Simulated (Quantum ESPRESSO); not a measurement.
**Sn2Pt in Quantum ESPRESSO: the effect of dispersion**

Crystal: Sn2Pt.

```xyz
3
Lattice="0.0000 3.2125 3.2125 3.2125 0.0000 3.2125 3.2125 3.2125 0.0000" Properties=species:S:1:pos:R:3 pbc="T T T"
Pt    0.0000    0.0000    0.0000
Sn    4.8187    4.8187    4.8187
Sn    1.6062    1.6062    1.6062
```

Alike in all runs:

- Program: Quantum ESPRESSO 7.5
- Task: relaxation of cell and atoms
- Functional: PBEsol
- Potentials or basis: GBRV 1.5 PBEsol
- Cutoff: 925 eV
- Density cutoff: 7401 eV
- k mesh: 7 × 7 × 7
- Occupations: fermi-dirac, width 0.05 eV
- Spin: no spin polarisation

Each run relaxes the cell or the atoms first.

| dispersion | relaxed volume (Å³/atom) |
| --- | --- |
| none | ? |
| D3 | 21.97 |
| D3(BJ) | 21.76 |
| rVV10 | 21.74 |

Problem. What does the run with dispersion none give?

Solution. Relaxed volume 22.36 Å³/atom.

Caveats: pairwise dispersion overbinds metals, which lowers pressure and volume (some runs); rVV10's parameter b was fitted to another functional (some runs).

Cost: 4 timed runs behind this (inputs of 3 atoms) took 2.5 to 3.1 min of wall time each, on 2 MPI ranks of Arm Neoverse V2. The hosts were shared, so the times are rough.
